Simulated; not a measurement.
# A point defect in BN: Cu interstitial, part 2 of 4

Aim: make a Cu interstitial in a supercell of 64 atoms of BN, relax it, in the charges +1, 0, and find its formation energy, moment and surroundings.

DFT PBE+D3(BJ), scalar-relativistic, plane waves, PAW.

### 6 Charge 0 again, with another moment

From the relaxed positions the run starts again with a total moment of 3 μB; the lower of the two states is kept.

File input.yaml:

```yaml
crystal:
  lattice:
    - [-5.0122276282, -2.8938109704, 6.5897675201]
    - [5.0122276282, -2.8938109704, 6.5897675201]
    - [0.0, 5.7876219407, 6.5897675201]
  atoms:
    - { symbol: B, position: [0.9983839508, 0.4992499744, 0.5116742717] }
    - { symbol: B, position: [0.2518520034, 0.7540303347, 0.4917860048] }
    - { symbol: B, position: [0.2508473757, 0.5038871985, 0.7397683026] }
    - { symbol: B, position: [0.5041173854, 0.5068602503, 0.4943176431] }
    - { symbol: B, position: [0.747392787, 0.7472256138, 0.5095157375] }
    - { symbol: B, position: [1.0002129575, 1.0026718014, 0.4905258626] }
    - { symbol: B, position: [0.2551162263, 0.2546598136, 0.5200172899] }
    - { symbol: B, position: [0.7467203815, 0.4965387013, 0.7587599343] }
    - { symbol: B, position: [1.0015737616, 0.7542225797, 0.7412458084] }
    - { symbol: B, position: [0.2468596538, 0.9962442258, 0.7588519591] }
    - { symbol: B, position: [0.9974701623, 0.5014492138, 0.9877323351] }
    - { symbol: B, position: [0.2465644273, 0.7466132445, 1.0083807026] }
    - { symbol: B, position: [0.2532929546, 0.5074018944, 0.2671093495] }
    - { symbol: B, position: [0.5035397649, 1.0019905509, 0.5171507895] }
    - { symbol: B, position: [0.752949903, 0.2555888118, 0.4933803368] }
    - { symbol: B, position: [0.4957523242, 0.7452027611, 0.7574651451] }
    - { symbol: B, position: [0.7519070827, 1.0042932988, 0.7414141445] }
    - { symbol: B, position: [0.9957028022, 0.2457475711, 0.7578991565] }
    - { symbol: B, position: [0.5017901653, 0.5027371003, 1.0120966331] }
    - { symbol: B, position: [0.7506846659, 0.7529273151, 0.9905597952] }
    - { symbol: B, position: [0.9953806195, 0.9952092874, 1.007419369] }
    - { symbol: B, position: [0.2415812668, 0.2456577315, 0.9780375489] }
    - { symbol: B, position: [0.7518251678, 0.5049784686, 0.2420325517] }
    - { symbol: B, position: [0.9963141993, 0.7466858609, 0.2587550336] }
    - { symbol: B, position: [0.2463647528, 0.9958306785, 0.2354810677] }
    - { symbol: B, position: [0.4990448602, 0.2511125074, 0.7373611932] }
    - { symbol: B, position: [0.4948668034, 0.9952309375, 0.9832108718] }
    - { symbol: B, position: [0.7512775477, 0.2495461672, 1.0122679886] }
    - { symbol: B, position: [0.4982544171, 0.7491480186, 0.2376853904] }
    - { symbol: B, position: [0.7522377128, 1.0004198643, 0.2629307597] }
    - { symbol: B, position: [0.9894357556, 0.2472668298, 0.2342722081] }
    - { symbol: B, position: [0.5073603178, 0.2523519829, 0.267599897] }
    - { symbol: "N", position: [0.6752252606, 0.1703965461, 0.1831088643] }
    - { symbol: "N", position: [0.9140969048, 0.4181925486, 0.1544468276] }
    - { symbol: "N", position: [0.9162268384, 0.1690531875, 0.4070274305] }
    - { symbol: "N", position: [0.1508592782, 0.1577223007, 0.1438579041] }
    - { symbol: "N", position: [0.4231636549, 0.4260672485, 0.1854289644] }
    - { symbol: "N", position: [0.6681159679, 0.6699375521, 0.1574455338] }
    - { symbol: "N", position: [0.91337154, 0.9124438263, 0.1749697646] }
    - { symbol: "N", position: [0.4268923089, 0.1754075381, 0.4431590759] }
    - { symbol: "N", position: [0.6706800472, 0.4231927557, 0.4107691678] }
    - { symbol: "N", position: [0.9139644923, 0.6636993795, 0.4261406413] }
    - { symbol: "N", position: [0.6696167163, 0.1716554194, 0.6593608086] }
    - { symbol: "N", position: [0.9131219776, 0.4131755388, 0.6752682215] }
    - { symbol: "N", position: [0.9124753242, 0.1619906434, 0.9238210668] }
    - { symbol: "N", position: [0.1649609715, 0.6658065237, 0.177262341] }
    - { symbol: "N", position: [0.4097853596, 0.9085582395, 0.1478282954] }
    - { symbol: "N", position: [0.1705658345, 0.4208481752, 0.4336638514] }
    - { symbol: "N", position: [0.4193312014, 0.6717337689, 0.4095861024] }
    - { symbol: "N", position: [0.6670359445, 0.9167766088, 0.429197997] }
    - { symbol: "N", position: [0.1650569007, 0.1648686692, 0.6777300238] }
    - { symbol: "N", position: [0.4190783158, 0.4218343249, 0.6593019617] }
    - { symbol: "N", position: [0.6632013975, 0.6624960951, 0.6749241878] }
    - { symbol: "N", position: [0.9188758401, 0.9213642107, 0.6587557249] }
    - { symbol: "N", position: [0.4095815958, 0.161030221, 0.897448092] }
    - { symbol: "N", position: [0.665617171, 0.4153565194, 0.9280251715] }
    - { symbol: "N", position: [0.917632619, 0.6704228776, 0.9073579971] }
    - { symbol: "N", position: [0.1651647147, 0.9174173489, 0.4059926971] }
    - { symbol: "N", position: [0.1690165562, 0.6716896677, 0.6588374372] }
    - { symbol: "N", position: [0.4141551181, 0.9133311823, 0.6765558909] }
    - { symbol: "N", position: [0.1617918572, 0.4160663829, 0.9012158204] }
    - { symbol: "N", position: [0.4131109814, 0.6630114842, 0.9249273369] }
    - { symbol: "N", position: [0.6659167103, 0.9181732382, 0.9055859001] }
    - { symbol: "N", position: [0.1610406885, 0.9107655444, 0.9229587998] }
    - { symbol: Cu, position: [0.3147737546, 0.2270868427, 0.2046380189], spin: 3.0 }
  host:
    lattice:
      - [1.253056907, 0.7234527426, 3.2948837601]
      - [-1.253056907, 0.7234527426, 3.2948837601]
      - [0.0, -1.4469054852, 3.29488376]
    atoms:
      - { symbol: B, position: [0.9996975441, 0.9996975441, 0.9996975441] }
      - { symbol: "N", position: [0.3327354559, 0.3327354559, 0.3327354559] }
basis:
  ecutwfc: 420
  xc_grid: 2
kpoints:
  mp_grid: { grid: [1, 1, 1], shift: [0.0, 0.0, 0.0] }
hamiltonian:
  xc: pbe
  dispersion: d3bj
scf:
  occupations: { method: gaussian, width: 0.01 }
output:
  forces: true
  stress: false
  eigenvalues: true
  populations: true
  charged_corrections:
    defect_position: [0.28125, 0.265625, 0.234375]
    epsilon: [[6.5997, 0.0, 0.0], [0.0, 6.5997, 0.0], [0.0, 0.0, 3.0904]]
magnetization:
  spin_polarized: true
relax:
  adjacent_minimum: "off"
  f_tol: 0.025
  max_steps: 45
```

Run with:

```
> dft run input.yaml --threads 4 --pin off --max-ram 10240MiB --backend cpu --events-out ev --progress --plain --runs-dir out
```

The log of the run, shortened:

```text
Warning: RAYON_NUM_THREADS=4 ignored (pool sized by the plan → 4); use --threads N
[...]
Pseudopotentials: kind: paw
Pseudopotential: B, paw, valence charge 3, recommended cutoff 420 eV (normal), B.paw
Pseudopotential: N, paw, valence charge 5, recommended cutoff 420 eV (normal), N.paw
Pseudopotential: Cu, paw, valence charge 19, recommended cutoff 420 eV (normal), Cu.paw
Functional definition: PBE
[...]
Crystal: 65 atoms, lattice volume = 573.485 Å³
[...]
SCF converged after 5 iterations
Magnetization: 1.0000 μB (138.0000 up, 137.0000 down)
Absolute magnetization: 1.1279 μB (∫|ρ↑−ρ↓|, with the PAW one-centre terms)
Spin contamination: 0.0021 ħ² per cell (⟨S²⟩ above its minimum at these occupations)
[...]
Free energy (F): -23986.499406 eV
[...]
E sigma→0 (E₀):  -23986.499406 eV
Fermi energy:    8.581457 eV
[...]
--- Forces (eV/Å), atoms counted from 1 ---
  atom   1  B     -0.00488759     0.00002058    -0.00404863
  atom   2  B     -0.00155947     0.00127582    -0.00012457
  atom   3  B     -0.00068633    -0.00075409     0.00189537
```

### 7 More of the same log: Cu interstitial, charge +0, atoms relaxed at the host's cell, started again with a moment of 3 muB

Output, continued:

```text
  atom   4  B      0.00070709     0.00286680    -0.00438464
  atom   5  B     -0.00032713     0.00272803     0.00232256
  atom   6  B      0.00161601     0.00085976     0.00140589
  atom   7  B     -0.00525471    -0.00368890    -0.00461753
  atom   8  B     -0.00110649    -0.00059033     0.00335293
  atom   9  B     -0.00063499    -0.00062360    -0.00187190
  atom  10  B     -0.00075342     0.00143271     0.00228497
  atom  11  B      0.00137769    -0.00123461     0.00102199
  atom  12  B     -0.00078798     0.00071336     0.00230482
  atom  13  B      0.00062670     0.01213318     0.00002749
  atom  14  B      0.00604817    -0.00058715     0.00129427
  atom  15  B     -0.00145321     0.00300317     0.00061930
  atom  16  B      0.00094760     0.00149137    -0.00073484
  atom  17  B     -0.00070191    -0.00099147     0.00008352
  atom  18  B     -0.00215561     0.00117542    -0.00348215
  atom  19  B      0.00154775    -0.00234005    -0.00097657
  atom  20  B     -0.00075092    -0.00217449     0.00044643
  atom  21  B     -0.00063306    -0.00053551     0.00415234
  atom  22  B      0.00131631    -0.00300148    -0.00237814
  atom  23  B     -0.00005871    -0.00166522     0.00181186
  atom  24  B     -0.00130954     0.00268912    -0.00140909
  atom  25  B     -0.00098097     0.00048720     0.00545172
  atom  26  B      0.00241933    -0.00083610    -0.00339097
  atom  27  B      0.00216914    -0.00034001    -0.00469968
  atom  28  B     -0.00012882     0.00143017    -0.00139274
  atom  29  B     -0.00089938     0.00035906     0.00004642
  atom  30  B      0.00172520     0.00362028    -0.00172111
  atom  31  B     -0.00036251    -0.00059096     0.00404752
  atom  32  B      0.00103272     0.01675345    -0.00039379
  atom  33  N     -0.00118968    -0.00276486    -0.00094662
  atom  34  N     -0.00083937    -0.00094088    -0.00100816
  atom  35  N     -0.00089979    -0.00133777    -0.00028703
  atom  36  N     -0.00950177    -0.00867023     0.00368415
  atom  37  N     -0.00131340     0.00078154    -0.00764176
  atom  38  N     -0.00028939    -0.00118755     0.00058165
  atom  39  N      0.00109753    -0.00175057    -0.00088427
  atom  40  N      0.00102603    -0.00322890    -0.00126668
  atom  41  N      0.00043705    -0.00193848     0.00099471
  atom  42  N      0.00132053    -0.00158593    -0.00038578
  atom  43  N     -0.00065813    -0.00194693     0.00398182
  atom  44  N      0.00341008     0.00101691     0.00101589
  atom  45  N      0.00196898    -0.00167831    -0.00157660
  atom  46  N     -0.00313815    -0.00437084    -0.00130886
  atom  47  N      0.00340458    -0.00266277     0.00266737
  atom  48  N      0.00300169    -0.00349044     0.00605928
  atom  49  N      0.00243080    -0.00074554     0.00116530
  atom  50  N     -0.00114314    -0.00156334    -0.00284103
  atom  51  N     -0.00111839    -0.00001731     0.00015211
  atom  52  N      0.00047381    -0.00019698     0.00553097
  atom  53  N      0.00055448     0.00173032    -0.00151157
  atom  54  N     -0.00099344    -0.00158281     0.00244504
  atom  55  N      0.00080415     0.00684317     0.00745657
  atom  56  N      0.00246667     0.00043814    -0.00300825
  atom  57  N     -0.00120249     0.00152510     0.00005376
  atom  58  N      0.00074671    -0.00016581    -0.00399845
  atom  59  N      0.00142931     0.00010120     0.00472219
  atom  60  N      0.00080605     0.00172880    -0.00140696
  atom  61  N     -0.00200990     0.00199304    -0.00050147
  atom  62  N     -0.00016999    -0.00049479    -0.00283207
  atom  63  N     -0.00063173     0.00143981     0.00125960
  atom  64  N     -0.00170571    -0.00161311    -0.00546887
  atom  65  Cu     0.00532043    -0.00675067    -0.00183465
  max |Σ_I F_I| component: 4.63e-6 eV/Å
--- Band table (eV) ---
[... 2 lines left out ...]
--- Relaxed structure (2 steps of the walk, 2 accepted, 0 SCFs on fresh bases) ---
  F+E_penalty+E_count = -23986.49940619 eV   max|allowed force component| = 1.675e-2 eV/Å
  atoms:
    - { symbol: B, position: [0.9983839508, 0.4992499744000001, 0.5116742717] }
    - { symbol: B, position: [0.2518520034, 0.7540303347000001, 0.49178600480000007] }
    - { symbol: B, position: [0.25084737569999993, 0.5038871985, 0.7397683026000001] }
    - { symbol: B, position: [0.5041173854, 0.5068602503, 0.4943176431000001] }
    - { symbol: B, position: [0.747392787, 0.7472256138, 0.5095157374999999] }
    - { symbol: B, position: [1.0002129575, 1.0026718014000002, 0.4905258626] }
    - { symbol: B, position: [0.2551162263, 0.2546598136, 0.5200172899000001] }
    - { symbol: B, position: [0.7467203814999999, 0.4965387012999999, 0.7587599343000001] }
    - { symbol: B, position: [1.0015737616, 0.7542225797, 0.7412458084] }
    - { symbol: B, position: [0.24685965380000008, 0.9962442258000002, 0.7588519591000003] }
    - { symbol: B, position: [0.9974701623000001, 0.5014492138000001, 0.9877323351000002] }
    - { symbol: B, position: [0.24656442730000006, 0.7466132445, 1.0083807026000002] }
    - { symbol: B, position: [0.25329295460000006, 0.5074018944, 0.2671093495] }
    - { symbol: B, position: [0.5035397649, 1.0019905509, 0.5171507894999999] }
    - { symbol: B, position: [0.7529499030000001, 0.25558881180000004, 0.49338033680000004] }
    - { symbol: B, position: [0.49575232420000004, 0.7452027611, 0.7574651451000001] }
    - { symbol: B, position: [0.7519070827000001, 1.0042932988000002, 0.7414141445000001] }
    - { symbol: B, position: [0.9957028022, 0.2457475711, 0.7578991565000001] }
    - { symbol: B, position: [0.5017901653000001, 0.5027371003, 1.0120966331000003] }
    - { symbol: B, position: [0.7506846659000002, 0.7529273151, 0.9905597952] }
    - { symbol: B, position: [0.9953806195000002, 0.9952092874000001, 1.0074193690000002] }
    - { symbol: B, position: [0.2415812668, 0.2456577315, 0.9780375489000002] }
    - { symbol: B, position: [0.7518251678000001, 0.5049784686, 0.24203255169999993] }
    - { symbol: B, position: [0.9963141993, 0.7466858609000001, 0.25875503359999996] }
    - { symbol: B, position: [0.24636475279999992, 0.9958306785, 0.2354810677] }
    - { symbol: B, position: [0.49904486020000005, 0.2511125074000001, 0.7373611932000002] }
    - { symbol: B, position: [0.49486680339999994, 0.9952309375000001, 0.9832108718000001] }
    - { symbol: B, position: [0.7512775477, 0.2495461671999999, 1.0122679886000001] }
    - { symbol: B, position: [0.49825441710000007, 0.7491480186000001, 0.23768539040000003] }
    - { symbol: B, position: [0.7522377128, 1.0004198643, 0.26293075969999985] }
    - { symbol: B, position: [0.9894357556000002, 0.24726682980000006, 0.2342722081] }
    - { symbol: B, position: [0.5073603178, 0.25235198289999994, 0.267599897] }
    - { symbol: N, position: [0.6752252606, 0.17039654610000002, 0.18310886429999995] }
    - { symbol: N, position: [0.9140969048000003, 0.4181925486000001, 0.15444682760000006] }
    - { symbol: N, position: [0.9162268384000001, 0.16905318749999992, 0.4070274305] }
    - { symbol: N, position: [0.15085927820000003, 0.1577223007, 0.14385790410000002] }
    - { symbol: N, position: [0.4231636549000001, 0.4260672485, 0.18542896439999995] }
    - { symbol: N, position: [0.6681159679, 0.6699375521, 0.15744553379999993] }
    - { symbol: N, position: [0.9133715400000001, 0.9124438263, 0.17496976459999997] }
    - { symbol: N, position: [0.4268923089, 0.17540753809999998, 0.44315907590000003] }
    - { symbol: N, position: [0.6706800472000001, 0.4231927557, 0.41076916780000006] }
    - { symbol: N, position: [0.9139644923000001, 0.6636993795000001, 0.42614064129999996] }
    - { symbol: N, position: [0.6696167163, 0.17165541939999995, 0.6593608086000001] }
    - { symbol: N, position: [0.9131219776000002, 0.4131755388, 0.6752682215] }
    - { symbol: N, position: [0.9124753242000001, 0.16199064340000002, 0.9238210668000001] }
    - { symbol: N, position: [0.16496097150000005, 0.6658065237000002, 0.17726234100000002] }
    - { symbol: N, position: [0.4097853596, 0.9085582395, 0.14782829539999987] }
    - { symbol: N, position: [0.17056583449999999, 0.42084817519999995, 0.4336638514000001] }
    - { symbol: N, position: [0.4193312014000001, 0.6717337689, 0.40958610240000004] }
    - { symbol: N, position: [0.6670359445, 0.9167766088000001, 0.4291979969999999] }
    - { symbol: N, position: [0.1650569007, 0.16486866919999998, 0.6777300238000001] }
    - { symbol: N, position: [0.4190783158, 0.42183432490000006, 0.6593019617] }
    - { symbol: N, position: [0.6632013975000001, 0.6624960951, 0.6749241878000001] }
    - { symbol: N, position: [0.9188758401, 0.9213642107, 0.6587557249] }
    - { symbol: N, position: [0.4095815958, 0.16103022099999997, 0.8974480920000002] }
    - { symbol: N, position: [0.6656171710000001, 0.41535651940000007, 0.9280251715000001] }
    - { symbol: N, position: [0.9176326190000001, 0.6704228776000001, 0.9073579971000001] }
    - { symbol: N, position: [0.16516471470000005, 0.9174173489000002, 0.4059926971000001] }
    - { symbol: N, position: [0.16901655619999995, 0.6716896677, 0.6588374372000001] }
    - { symbol: N, position: [0.41415511810000005, 0.9133311823, 0.6765558909000001] }
    - { symbol: N, position: [0.1617918572, 0.4160663829, 0.9012158204000001] }
    - { symbol: N, position: [0.41311098139999997, 0.6630114841999999, 0.9249273369] }
    - { symbol: N, position: [0.6659167103000001, 0.9181732382000001, 0.9055859001000002] }
    - { symbol: N, position: [0.16104068849999997, 0.9107655444000001, 0.9229587998000001] }
    - { symbol: Cu, position: [0.3147737546, 0.22708684270000004, 0.20463801890000005] }
--- Löwdin populations: 65 sites ---
  site symbol       q [e]    m [muB]
     0      B      2.6093     0.0032
     1      B      2.6071    -0.0007
     2      B      2.6116     0.0058
     3      B      2.6079     0.0021
     4      B      2.6060     0.0002
     5      B      2.6087    -0.0008
     6      B      2.6476     0.0040
     7      B      2.6071     0.0014
     8      B      2.6147     0.0151
     9      B      2.6091     0.0012
    10      B      2.6101     0.0010
    11      B      2.6061     0.0005
    12      B      2.6704     0.0154
    13      B      2.6126     0.0114
    14      B      2.6052     0.0026
    15      B      2.6211     0.0256
    16      B      2.6101     0.0089
    17      B      2.6224     0.0240
    18      B      2.6201     0.0140
    19      B      2.6062     0.0027
    20      B      2.6111     0.0035
    21      B      2.7046     0.0016
    22      B      2.6097     0.0087
    23      B      2.6200     0.0242
    24      B      2.7358     0.0582
    25      B      2.6231     0.0319
    26      B      2.6186     0.0007
    27      B      2.6119     0.0038
    28      B      2.6263     0.0382
    29      B      2.6115     0.0070
    30      B      2.6635     0.0561
    31      B      2.8198     0.1342
    32      N      5.3304     0.0165
    33      N      5.3307     0.0002
    34      N      5.3340     0.0062
    35      N      5.3436     0.0396
    36      N      5.3439     0.0423
    37      N      5.3310    -0.0004
    38      N      5.3336    -0.0017
    39      N      5.3350     0.0432
    40      N      5.3370     0.0090
    41      N      5.3349    -0.0006
    42      N      5.3311    -0.0013
    43      N      5.3343    -0.0009
    44      N      5.3338    -0.0010
    45      N      5.3324    -0.0025
    46      N      5.3273     0.0100
    47      N      5.3449     0.0016
    48      N      5.3348     0.0075
    49      N      5.3403     0.0078
    50      N      5.3331    -0.0019
    51      N      5.3318    -0.0009
    52      N      5.3339     0.0018
    53      N      5.3330    -0.0016
    54      N      5.3324    -0.0003
    55      N      5.3404     0.0079
    56      N      5.3330    -0.0013
    57      N      5.3360     0.0191
    58      N      5.3325    -0.0006
    59      N      5.3324    -0.0020
    60      N      5.3348     0.0066
    61      N      5.3322    -0.0018
    62      N      5.3349     0.0010
    63      N      5.3359    -0.0001
    64     Cu     18.2763     0.2392
  spilling = 0.006710 (of n_electrons = 275.000000)
```

Wall time 8.3 s (4 threads of Intel Xeon 6975P-C (Granite Rapids), shared host); peak memory 1 GiB.

The steps of the relaxation:

| step | energy from step 1 (eV/cell) | largest force component (eV/Å) |
| --- | --- | --- |
| 1 | 0.0000 | 0.0169 |
| 2 | 0.0000 | 0.0168 |

Step 1 is the start. Step 2 solves the same geometry again.


Both starts end within 3 meV of each other, with 1.00 and 1.00 μB.

### 8 Relaxing the defect, charge +1


input.yaml: that of step 6 with these lines changed.

```diff
@@ -70,3 +70,3 @@
     - { symbol: "N", position: [0.1610406885, 0.9107655444, 0.9229587998] }
-    - { symbol: Cu, position: [0.3147737546, 0.2270868427, 0.2046380189], spin: 3.0 }
+    - { symbol: Cu, position: [0.3147737546, 0.2270868427, 0.2046380189], spin: 2.0 }
   host:
@@ -79,2 +79,3 @@
       - { symbol: "N", position: [0.3327354559, 0.3327354559, 0.3327354559] }
+total_charge: 1
 basis:
```

Run with:

```
> dft run input.yaml --threads 4 --pin off --max-ram 10240MiB --backend cpu --events-out ev --progress --plain --runs-dir out
```

The log of the run, shortened:

```text
Warning: RAYON_NUM_THREADS=4 ignored (pool sized by the plan → 4); use --threads N
[...]
[... 5 set-up lines as earlier in the session ...]
[...]
Crystal: 65 atoms, lattice volume = 573.485 Å³
Basis set: ecut = 420 eV, 11189 PW (Γ), exchange–correlation on 120×120×120 points (8 copies of the dense FFT grid, shifted against one another)
[...]
WARN: the starting moments were not kept: the SCF closed with an absolute magnetisation of 1.4e-4 μB, where they sum to 2 μB in size (1 site). That is at most 0.1 of that sum. Measured as dr2_m measures the in/out step, that magnetisation stands 1.3e-9 eV from none, at or under the [...]
relax step   1: F+E_penalty+E_count = -23994.82679514 eV  Δ(F+E_penalty+E_count) = +0.000e0 eV  max|allowed force component| = 2.103e0 eV/Å  Δτ_max = 0.0000 Å  (13 SCF iters, dr2 threshold 1.56e-5 eV, accepted)
[...]
Starting moments: Σ|m| = 2 μB on 1 of 65 sites; this step starts from the density that it was given
[...]
spin=Collinear: Resta preconditioning applied to the charge; magnetization (m = ρ↑ − ρ↓) channel mixes plain (no charge-response kernel on spin).
[...]
SCF iter   8: F=-23995.137584 eV  HF=-23995.137585 eV  |F-HF|=7.73e-7  |Δ(HF+E_count)|=   2.40e-5  Δρ=1.14e-5 (↑1.14e-5 ↓1.14e-5)  dr2=2.17e-6  dr2_m=5.14e-10  M=0.000 μB ∫|m|=0.000 μB  ethr=7.11e-9  ⟨swp⟩=13.0  Hψ=2606  notcnv=0
```

(Continued in part 3 of 4.)
